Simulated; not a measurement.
# V3Pt: which structure is lowest, part 3 of 3

2 trial structures of V3Pt are relaxed, then compared.

DFT PBE, scalar-relativistic, plane waves, PAW.

## 9. Full relaxation (candidate B)

File input.yaml:

```yaml
crystal:
  lattice:
    - [4.808, 0.0, 0.0]
    - [0.0, 4.808, 0.0]
    - [0.0, 0.0, 4.808]
  atoms:
    - { symbol: V, position: [0.25, 0.0, 0.5] }
    - { symbol: V, position: [0.5, 0.75, 0.0] }
    - { symbol: V, position: [0.75, 0.0, 0.5] }
    - { symbol: V, position: [0.5, 0.25, 0.0] }
    - { symbol: V, position: [0.0, 0.5, 0.75] }
    - { symbol: V, position: [0.0, 0.5, 0.25] }
    - { symbol: Pt, position: [0.0, 0.0, 0.0] }
    - { symbol: Pt, position: [0.5, 0.5, 0.5] }
basis:
  ecutwfc: 420
kpoints:
  mp_grid: { grid: [8, 8, 8] }
hamiltonian:
  xc: pbe
scf:
  occupations: { method: gaussian, width: 0.1 }
output:
  forces: true
  stress: true
  eigenvalues: true
relax:
  adjacent_minimum: "off"
  f_tol: 0.01
  max_steps: 80
  cell: { stress_tol: 0.05 }
```

Launch:

```console
$ dft run input.yaml --threads 1 --pin off --max-ram 2560MiB --backend cpu --events-out ev --progress --plain --runs-dir out
```

What it wrote:

```text
Warning: RAYON_NUM_THREADS=1 ignored (pool sized by the plan → 1); use --threads N
Engine: dft, aarch64-unknown-linux-gnu
Pseudopotentials: kind: paw
Pseudopotential: V, paw, valence charge 13, recommended cutoff 420 eV (normal), V.paw
Pseudopotential: Pt, paw, valence charge 18, recommended cutoff 420 eV (normal), Pt.paw
Functional definition: PBE
  parameter kappa = 0.804
  parameter beta = 0.06672455060314922
  exchange = pbe_x(kappa = kappa, mu = beta*pi^2/3)
  correlation = pbe_c(beta = beta)
Crystal: 8 atoms, lattice volume = 111.146 Å³
Basis set: ecut = 420 eV, 2109 PW (Γ), exchange–correlation on 72×72×72 points (8 copies of the dense FFT grid, shifted against one another)
Bands: 69, of which v1, the nominal top of the filled ones, is band 57 counted from 1 (56 counted from 0)
Symmetry: 48 space group operations
Space group: Pm-3n (ITA 223), of the structure as read, at distance tolerance 4.8e-5 Å
k-points: 35 of 512
Non-local potential: V, projectors of the file, l = 0: 3, l = 1: 2, l = 2: 3, l = 3: 1
Non-local potential: Pt, projectors of the file, l = 0: 3, l = 1: 2, l = 2: 2, l = 3: 1
PAW form: soft (Blöchl's): semilocal exchange-correlation on the pseudo side does not see the compensation charge
PAW one-centre angular grid: V, 590 points (default); XC on 64 Gauss nodes
PAW one-centre angular grid: Pt, 590 points (default); XC on 64 Gauss nodes
Initial density: superposition of atomic densities (neutral atoms: chi_scale 0, normalization atom), corrected by the library's trained network
Initial wavefunctions: pseudopotential atomic-orbital guess
Functional: x = pbe(κ = 0.804, μ = 0.2195149727645171), c = pbe(β = 0.06672455060314922)
SCF iter   1: F=—  HF=-42524.014306 eV  |F-HF|=—  |Δ(HF+E_count)|=         —  Δρ=5.68e-3  dr2=1.68e-2  ethr=1.77e-3  ⟨swp⟩=4.1  Hψ=7376  notcnv=0
preconditioner: auto → Kerker (q_TF=auto, 2.740 Å⁻¹)  [metal: Δε(μ)=0.008 eV  Ē_g=4.253 eV  σ=0.100 eV  W_gap=0.05  n_scr=32 (ndim 8)  ℏωp=24.9 eV  f_vac=0.000  D(μ)=12.70/eV (n_scr^D=178)]
SCF iter   2: F=—  HF=-42524.011695 eV  |F-HF|=—  |Δ(HF+E_count)|=   2.61e-3  Δρ=2.61e-3  dr2=3.56e-3  ethr=1.48e-5  ⟨swp⟩=1.9  Hψ=2951  notcnv=0
SCF iter   3: F=—  HF=-42524.011671 eV  |F-HF|=—  |Δ(HF+E_count)|=   2.39e-5  Δρ=5.72e-4  dr2=1.83e-4  ethr=3.13e-6  ⟨swp⟩=2.3  Hψ=3256  notcnv=0
SCF iter   4: F=—  HF=-42524.011703 eV  |F-HF|=—  |Δ(HF+E_count)|=   3.14e-5  Δρ=1.12e-4  dr2=1.26e-5  ethr=1.60e-7  ⟨swp⟩=2.3  Hψ=3389  notcnv=0
SCF iter   5: F=—  HF=-42524.011576 eV  |F-HF|=—  |Δ(HF+E_count)|=   1.26e-4  Δρ=3.86e-5  dr2=1.46e-6  ethr=1.10e-8  ⟨swp⟩=2.9  Hψ=4836  notcnv=0
SCF iter   6: F=-42524.011576 eV  HF=-42524.011576 eV  |F-HF|=2.62e-8  |Δ(HF+E_count)|=   1.22e-7  Δρ=9.59e-6  dr2=7.32e-8  ethr=8.77e-11  ⟨swp⟩=5.9  Hψ=8676  notcnv=0
SCF 1 converged in 6 iterations: F = -42524.011576 eV  dr2 = 7.32e-8
relax step   1: F+E_penalty+E_count = -42524.01157625 eV  Δ(F+E_penalty+E_count) = +0.000e0 eV  max|allowed force component| = 1.395e-17 eV/Å  Δτ_max = 0.0000 Å  P = +0.392 GPa  Ω = 111.146 Å³  (6 SCF iters, dr2 threshold 1.00e-7 eV, accepted)
Crystal: 8 atoms, lattice volume = 111.449 Å³
Initial density: handed on by an earlier stage of this run
Initial wavefunctions: those handed on with the density
iter 1 solved again at ethr=1.45e-6 eV; its pass at ethr=3.10e-3 eV (dr2=1.66e-3 eV) is discarded
SCF iter   1: F=—  HF=-42524.011948 eV  |F-HF|=—  |Δ(HF+E_count)|=         —  Δρ=8.70e-4  dr2=1.69e-3  ethr=1.45e-6  ⟨swp⟩=1.0  Hψ=8284  notcnv=0
preconditioner: auto → Kerker (q_TF=auto, 2.739 Å⁻¹)  [metal: Δε(μ)=0.012 eV  Ē_g=4.257 eV  σ=0.100 eV  W_gap=0.07  n_scr=32 (ndim 8)  ℏωp=24.9 eV  f_vac=0.000  D(μ)=13.01/eV (n_scr^D=178)]
SCF iter   2: F=—  HF=-42524.011779 eV  |F-HF|=—  |Δ(HF+E_count)|=   1.69e-4  Δρ=3.92e-4  dr2=3.75e-4  ethr=1.45e-6  ⟨swp⟩=1.2  Hψ=2423  notcnv=0
SCF iter   3: F=—  HF=-42524.011576 eV  |F-HF|=—  |Δ(HF+E_count)|=   2.03e-4  Δρ=8.59e-5  dr2=7.56e-6  ethr=3.29e-7  ⟨swp⟩=2.0  Hψ=2955  notcnv=0
SCF iter   4: F=—  HF=-42524.011574 eV  |F-HF|=—  |Δ(HF+E_count)|=   1.61e-6  Δρ=3.43e-5  dr2=1.34e-6  ethr=6.63e-9  ⟨swp⟩=2.0  Hψ=4136  notcnv=0
iter 5 did not close the SCF: its close was put off for the readings that it lacked (scf_convergence_deferred on its scf_iter line)
SCF iter   5: F=-42524.011574 eV  HF=-42524.011574 eV  |F-HF|=8.21e-8  |Δ(HF+E_count)|=   3.55e-7  Δρ=9.21e-6  dr2=1.29e-7  ethr=1.17e-9  ⟨swp⟩=3.0  Hψ=4667  notcnv=0
SCF iter   6: F=-42524.011574 eV  HF=-42524.011574 eV  |F-HF|=1.42e-8  |Δ(HF+E_count)|=   1.40e-8  Δρ=3.74e-6  dr2=1.82e-8  ethr=1.13e-10  ⟨swp⟩=2.1  Hψ=6578  notcnv=0
SCF 2 converged in 6 iterations: F = -42524.011574 eV  dr2 = 1.82e-8
relax step   2: F+E_penalty+E_count = -42524.01157391 eV  Δ(F+E_penalty+E_count) = +2.340e-6 eV  max|allowed force component| = 5.045e-17 eV/Å  Δτ_max = 0.0000 Å  P = -0.203 GPa  Ω = 111.449 Å³  energy of the carried Pulay correction = -1.796e-4 eV  (6 SCF iters, dr2 threshold 3.83e-7 eV, accepted)
Crystal: 8 atoms, lattice volume = 111.345 Å³
iter 1 solved again at ethr=1.72e-7 eV; its pass at ethr=3.10e-3 eV (dr2=1.96e-4 eV) is discarded
SCF iter   1: F=—  HF=-42524.011863 eV  |F-HF|=—  |Δ(HF+E_count)|=         —  Δρ=2.98e-4  dr2=1.99e-4  ethr=1.72e-7  ⟨swp⟩=1.0  Hψ=8234  notcnv=0
preconditioner: auto → Kerker (q_TF=auto, 2.739 Å⁻¹)  [metal: Δε(μ)=0.011 eV  Ē_g=4.255 eV  σ=0.100 eV  W_gap=0.06  n_scr=32 (ndim 8)  ℏωp=24.9 eV  f_vac=0.000  D(μ)=12.96/eV (n_scr^D=178)]
SCF iter   2: F=—  HF=-42524.011858 eV  |F-HF|=—  |Δ(HF+E_count)|=   4.66e-6  Δρ=1.34e-4  dr2=4.42e-5  ethr=1.72e-7  ⟨swp⟩=1.1  Hψ=2422  notcnv=0
SCF iter   3: F=—  HF=-42524.011701 eV  |F-HF|=—  |Δ(HF+E_count)|=   1.57e-4  Δρ=2.94e-5  dr2=9.03e-7  ethr=3.87e-8  ⟨swp⟩=2.0  Hψ=2944  notcnv=0
SCF iter   4: F=—  HF=-42524.011701 eV  |F-HF|=—  |Δ(HF+E_count)|=   1.95e-7  Δρ=1.18e-5  dr2=1.54e-7  ethr=7.92e-10  ⟨swp⟩=2.0  Hψ=4136  notcnv=0
iter 5 did not close the SCF: its close was put off for the readings that it lacked (scf_convergence_deferred on its scf_iter line)
SCF iter   5: F=-42524.011701 eV  HF=-42524.011701 eV  |F-HF|=9.11e-9  |Δ(HF+E_count)|=   4.09e-8  Δρ=3.14e-6  dr2=1.46e-8  ethr=1.35e-10  ⟨swp⟩=3.0  Hψ=4782  notcnv=0
SCF iter   6: F=-42524.011701 eV  HF=-42524.011701 eV  |F-HF|=1.57e-9  |Δ(HF+E_count)|=   1.59e-9  Δρ=1.26e-6  dr2=2.03e-9  ethr=1.29e-11  ⟨swp⟩=2.0  Hψ=6493  notcnv=0
SCF 3 converged in 6 iterations: F = -42524.011701 eV  dr2 = 2.03e-9
relax step   3: F+E_penalty+E_count = -42524.01170095 eV  Δ(F+E_penalty+E_count) = -1.270e-4 eV  max|allowed force component| = 6.512e-17 eV/Å  Δτ_max = 0.0000 Å  P = -0.001 GPa  Ω = 111.345 Å³  energy of the carried Pulay correction = -1.183e-4 eV  (6 SCF iters, dr2 threshold 1.03e-7 eV, accepted)
Initial wavefunctions: pseudopotential atomic-orbital guess (no wavefunctions were taken with the density)
iter 1 solved again at ethr=2.39e-8 eV; its pass at ethr=3.10e-3 eV (dr2=2.73e-5 eV) is discarded
SCF iter   1: F=—  HF=-42524.011948 eV  |F-HF|=—  |Δ(HF+E_count)|=         —  Δρ=4.62e-6  dr2=4.47e-9  ethr=2.39e-8  ⟨swp⟩=3.1  Hψ=13405  notcnv=0
preconditioner: auto → Kerker (q_TF=auto, 2.739 Å⁻¹)  [metal: Δε(μ)=0.011 eV  Ē_g=4.256 eV  σ=0.100 eV  W_gap=0.06  n_scr=32 (ndim 8)  ℏωp=24.9 eV  f_vac=0.000  D(μ)=12.97/eV (n_scr^D=178)]
SCF iter   2: F=—  HF=-42524.011822 eV  |F-HF|=—  |Δ(HF+E_count)|=   1.26e-4  Δρ=2.47e-6  dr2=1.65e-9  ethr=3.92e-12  ⟨swp⟩=2.4  Hψ=4496  notcnv=0
iter 3 did not close the SCF: its close was put off for the readings that it lacked (scf_convergence_deferred on its scf_iter line)
SCF iter   3: F=-42524.011822 eV  HF=-42524.011822 eV  |F-HF|=0.00e0  |Δ(HF+E_count)|=  8.51e-10  Δρ=4.62e-7  dr2=5.98e-11  ethr=1.44e-12  ⟨swp⟩=2.0  Hψ=4385  notcnv=0
iter 4 did not close the SCF: its close was put off for the readings that it lacked (scf_convergence_deferred on its scf_iter line)
SCF iter   4: F=-42524.011822 eV  HF=-42524.011822 eV  |F-HF|=0.00e0  |Δ(HF+E_count)|=  2.18e-11  Δρ=1.06e-7  dr2=6.39e-12  ethr=1.00e-12  ⟨swp⟩=1.0  Hψ=2415  notcnv=0
iter 5 did not close the SCF: its close was put off for the readings that it lacked (scf_convergence_deferred on its scf_iter line)
SCF iter   5: F=-42524.011822 eV  HF=-42524.011822 eV  |F-HF|=7.28e-12  |Δ(HF+E_count)|=  7.28e-12  Δρ=4.59e-8  dr2=1.89e-12  ethr=1.00e-12  ⟨swp⟩=1.0  Hψ=2415  notcnv=0
iter 6 did not close the SCF: its close was put off for the readings that it lacked (scf_convergence_deferred on its scf_iter line)
SCF iter   6: F=-42524.011822 eV  HF=-42524.011822 eV  |F-HF|=0.00e0  |Δ(HF+E_count)|=    0.00e0  Δρ=1.09e-8  dr2=1.04e-13  ethr=1.00e-12  ⟨swp⟩=1.0  Hψ=2415  notcnv=0
SCF iter   7: F=-42524.011822 eV  HF=-42524.011822 eV  |F-HF|=0.00e0  |Δ(HF+E_count)|=  1.46e-11  Δρ=2.96e-9  dr2=6.61e-15  ethr=1.00e-12  ⟨swp⟩=1.0  Hψ=4970  notcnv=0
SCF 4 converged in 7 iterations: F = -42524.011822 eV  dr2 = 6.61e-15
relax step   4: F+E_penalty+E_count = -42524.01182234 eV  Δ(F+E_penalty+E_count) = -1.214e-4 eV  max|allowed force component| = 5.537e-17 eV/Å  Δτ_max = 0.0000 Å  P = -0.001 GPa  Ω = 111.345 Å³  stress off target by 8.88e-4 GPa  SCF on the basis re-selected at this cell (its energy is not comparable with the rows above)  (7 SCF iters)
basis re-selected at this cell: Δ(F+E_penalty+E_count) = -1.214e-4 eV, ΔP = -0.000 GPa vs the last step (what re-selecting the basis moved, of the pressure what is left beyond the Pulay correction that the steps carried, after the strain that the cell walked since its last selection, with what the two solves' SCF thresholds leave and, on support functions, any second-order correction that the steps lacked; it is no measure of the basis error at this ecutwfc). This SCF's stress stands 8.88e-4 GPa from its target on what of the cell is left free (relax.cell.stress_tol is 5.00e-2 GPa) and its largest allowed force component is 5.54e-17 eV/Å (relax.f_tol is 1.00e-2 eV/Å): within both
SCF converged after 7 iterations
Free energy (F): -42524.011822 eV
Harris-Foulkes:  -42524.011822 eV  (|F-HF|=0.00e0)
Internal energy: -42523.946990 eV  (E = F + TS)
E sigma→0 (E₀):  -42523.979406 eV
Entropy (-TS):   -0.064833 eV (-8.104 meV/atom)
Fermi energy:    18.860800 eV
--- Per-component energies (eV) ---
  E_band       = -1189.317384
  E_kinetic    = 3291.281401
  E_local      = -8494.074592  (includes V_loc(G=0)·N_el)
  E_nonlocal   = 115.605579
  E_hartree    = 3630.061706
  E_xc         = -1309.986617
  E_vxc        = -1602.913436  (∫ρ·V_xc dr)
  E_paw        = -25580.645299  (= ΣΔE_a)
  E_vpaw       = -1759.341695  (= ΣTr[D̂ρ^β])
  E_aug_tail   = 0.001955  (compensation charges beyond the density's cutoff)
  E_ewald      = -14176.191123
  E_smearing   = -0.064833  (= −TS)
  E_closure    = 0.000000  (closes the sum)
  Σ components = -42524.011822   (vs F -42524.011822, Δ=0.00e0)
--- Forces (eV/Å), atoms counted from 1 ---
  atom   1  V      0.00000000    -0.00000000     0.00000000
  atom   2  V     -0.00000000     0.00000000     0.00000000
  atom   3  V     -0.00000000     0.00000000    -0.00000000
  atom   4  V      0.00000000    -0.00000000    -0.00000000
  atom   5  V      0.00000000    -0.00000000     0.00000000
  atom   6  V     -0.00000000     0.00000000    -0.00000000
  atom   7  Pt     0.00000000    -0.00000000     0.00000000
  atom   8  Pt     0.00000000     0.00000000     0.00000000
  max |Σ_I F_I| component: 1.91e-17 eV/Å
--- Stress (GPa, compression-positive) ---
       -0.000888       0.000000      -0.000000
        0.000000      -0.000888      -0.000000
       -0.000000      -0.000000      -0.000888
  P = ⅓ Tr σ = -0.0009 GPa (-0.009 kbar)
--- Band table (eV; the first three rows and the last of 35) ---
  k-point 0: bands = ["-80.5770", "-80.5769", "-45.4767", "-45.4200", "-45.4200", "-45.2526", "-45.2526", "-45.2526", "-34.7529", "-34.7529", "-34.7529", "-34.7515", "-34.7515", "-34.7515", "-19.7097", "-19.7097", "-19.6088", "-19.4304", "-19.4304", "-19.4304", "-19.2114", "-19.2114", "-19.2114", "-19.1955", "-19.1955", "-19.1955", "-19.1412", "-19.1412", "-19.1412", "-18.5351", "-18.5351", "-18.5351", "10.5451", "13.5298", "13.5298", "14.0581", "14.0581", "14.0581", "14.0667", "14.4347", "14.4347", "15.1017", "15.1017", "15.1017", "16.2550", "16.2550", "16.2550", "16.9134", "17.0233", "17.0233", "17.0233", "17.3284", "17.3284", "17.3284", "17.4479", "17.5624", "17.5624", "19.0309", "19.0309", "19.3171", "19.3171", "19.3171", "20.1250", "20.1250", "20.1250", "20.7321", "20.7321", "21.2989", "21.2989"]
  k-point 1: bands = ["-80.5770", "-80.5770", "-45.4732", "-45.4217", "-45.4152", "-45.2597", "-45.2526", "-45.2526", "-34.7529", "-34.7529", "-34.7526", "-34.7516", "-34.7516", "-34.7513", "-19.7081", "-19.6887", "-19.5940", "-19.4295", "-19.4295", "-19.4191", "-19.2240", "-19.2240", "-19.2087", "-19.2044", "-19.1805", "-19.1805", "-19.1441", "-19.1441", "-19.1439", "-18.5805", "-18.5352", "-18.5352", "10.6684", "13.4975", "13.5972", "13.9625", "14.0325", "14.0325", "14.0802", "14.3779", "14.4305", "14.9878", "14.9878", "15.0219", "16.3335", "16.3335", "16.4273", "16.7269", "17.0507", "17.0507", "17.1272", "17.1309", "17.4516", "17.4516", "17.5798", "17.5826", "17.6736", "18.9218", "19.0829", "19.3008", "19.3140", "19.3140", "20.1583", "20.1583", "20.3044", "20.6659", "20.6737", "21.2922", "21.2922"]
  k-point 2: bands = ["-80.5770", "-80.5770", "-45.4643", "-45.4265", "-45.4002", "-45.2796", "-45.2526", "-45.2526", "-34.7529", "-34.7529", "-34.7518", "-34.7518", "-34.7517", "-34.7507", "-19.7037", "-19.6737", "-19.5030", "-19.4273", "-19.4273", "-19.3899", "-19.2364", "-19.2364", "-19.2293", "-19.2012", "-19.1632", "-19.1632", "-19.1515", "-19.1503", "-19.1503", "-18.7089", "-18.5354", "-18.5354", "11.0257", "13.3857", "13.6894", "13.7725", "13.9718", "13.9718", "14.1472", "14.2227", "14.4351", "14.7666", "14.7666", "14.8331", "16.4708", "16.5277", "16.5277", "16.5863", "16.9985", "17.0561", "17.0561", "17.2245", "17.6166", "17.7688", "17.7688", "17.9147", "17.9705", "18.7263", "19.1955", "19.2336", "19.2459", "19.2459", "20.2565", "20.2565", "20.5161", "20.5472", "20.6060", "21.2488", "21.2488"]
  k-point 34: bands = ["-80.5770", "-80.5770", "-45.3470", "-45.3470", "-45.3470", "-45.3470", "-45.3470", "-45.3470", "-34.7508", "-34.7508", "-34.7508", "-34.7508", "-34.7508", "-34.7508", "-19.3917", "-19.3917", "-19.2744", "-19.2744", "-19.2744", "-19.2744", "-19.2744", "-19.2744", "-19.1796", "-19.1796", "-19.1796", "-19.1796", "-19.0872", "-19.0872", "-19.0872", "-19.0872", "-19.0872", "-19.0872", "13.6296", "13.6296", "13.6296", "13.6296", "13.6296", "13.6296", "13.8503", "13.8503", "14.1946", "14.1946", "14.1946", "14.1946", "17.0436", "17.0436", "17.0436", "17.0436", "17.0436", "17.0436", "17.8874", "17.8874", "17.8874", "17.8874", "17.8874", "17.8874", "19.5264", "19.5264", "19.5264", "19.5264", "19.5264", "19.5264", "20.3462", "20.3462", "20.3462", "20.3462", "20.5066", "20.5066", "20.5066"]
--- Relaxed structure (3 steps of the walk, 3 accepted, 1 SCFs on fresh bases) ---
  F+E_penalty+E_count = -42524.01182234 eV   max|allowed force component| = 5.537e-17 eV/Å   (the final SCF, on the basis selected at the relaxed cell)
  cell:  # Å, volume = 111.3452 Å³
    - [4.81087277538492, -7.64854990935035e-36, 6.419766481290786e-35]
    - [3.76158192263132e-37, 4.81087277538492, 0.0]
    - [4.012354050806741e-35, 0.0, 4.81087277538492]
  atoms:
    - { symbol: V, position: [0.25, 3.369359292872758e-35, 0.5] }
    - { symbol: V, position: [0.5, 0.75, 1.3363823550460978e-51] }
    - { symbol: V, position: [0.75, 1.7420526374914878e-35, 0.5] }
    - { symbol: V, position: [0.5, 0.25, 6.258871751466424e-36] }
    - { symbol: V, position: [3.6457927952291904e-35, 0.5, 0.75] }
    - { symbol: V, position: [3.9795992886407327e-35, 0.5, 0.25] }
    - { symbol: Pt, position: [-1.1109497358852902e-35, 3.246789721073207e-36, 2.086290583822142e-37] }
    - { symbol: Pt, position: [0.5, 0.5, 0.5] }
```

It took 76 s on 1 thread of Arm Neoverse V1, shared host; peak memory 0.52 GiB.

Step by step:

| step | energy from step 1 (eV/cell) | largest force component (eV/Å) | pressure (GPa) | volume (Å³) |
| --- | --- | --- | --- | --- |
| 1 | 0.0000 | 0.0000 | 0.39 | 111.15 |
| 2 | 0.0000 | 0.0000 | -0.20 | 111.45 |
| 3 | -0.0001 | 0.0000 | 0.00 | 111.35 |
| 4 | -0.0002 | 0.0000 | 0.00 | 111.35 |

Step 1 is the start. Step 4 repeats the geometry before it on a plane-wave basis chosen anew for that cell, so its energy need not be comparable with the rows above.

|  | before | after | change |
| --- | --- | --- | --- |
| a (Å) | 4.808 | 4.811 | +0.1 % |
| b (Å) | 4.808 | 4.811 | +0.1 % |
| c (Å) | 4.808 | 4.811 | +0.1 % |
| volume (Å³/atom) | 13.89 | 13.92 | +0.2 % |
| shortest distance (Å) | 2.404 | 2.405 | +0.1 % |
| space group (0.01 Å) | Pm-3n | Pm-3n | same |

Forces and stress were held to the start's 48 operations: a distortion of lower symmetry was not tested.

## 10. What came out

What follows sums up all 3 parts.

Formation energies count from the elements, computed with the same settings in runs not shown here.

| candidate | start | space group at the end | atoms | volume (Å³/atom) | energy above the lowest (meV/atom) | gap on the mesh (eV) | formation energy (eV/atom) |
| --- | --- | --- | --- | --- | --- | --- | --- |
| B | structure reported for this formula (Pm-3n, No. 223) | Pm-3n | 8 | 13.92 | 0.0 | 0.00 | -0.434 |
| A | structure reported for this formula (Pm-3m, No. 221) | Pm-3m | 4 | 14.05 | 192.9 | 0.00 | -0.241 |

**Reading.** The lowest is B, in Pm-3n; A follows 193 meV/atom higher. The ranking holds among these candidates alone. With -0.43 eV/atom the lowest lies under the elements, which doesn't yet make it stable against other compounds of them. Spin-orbit coupling is left out for Pt.
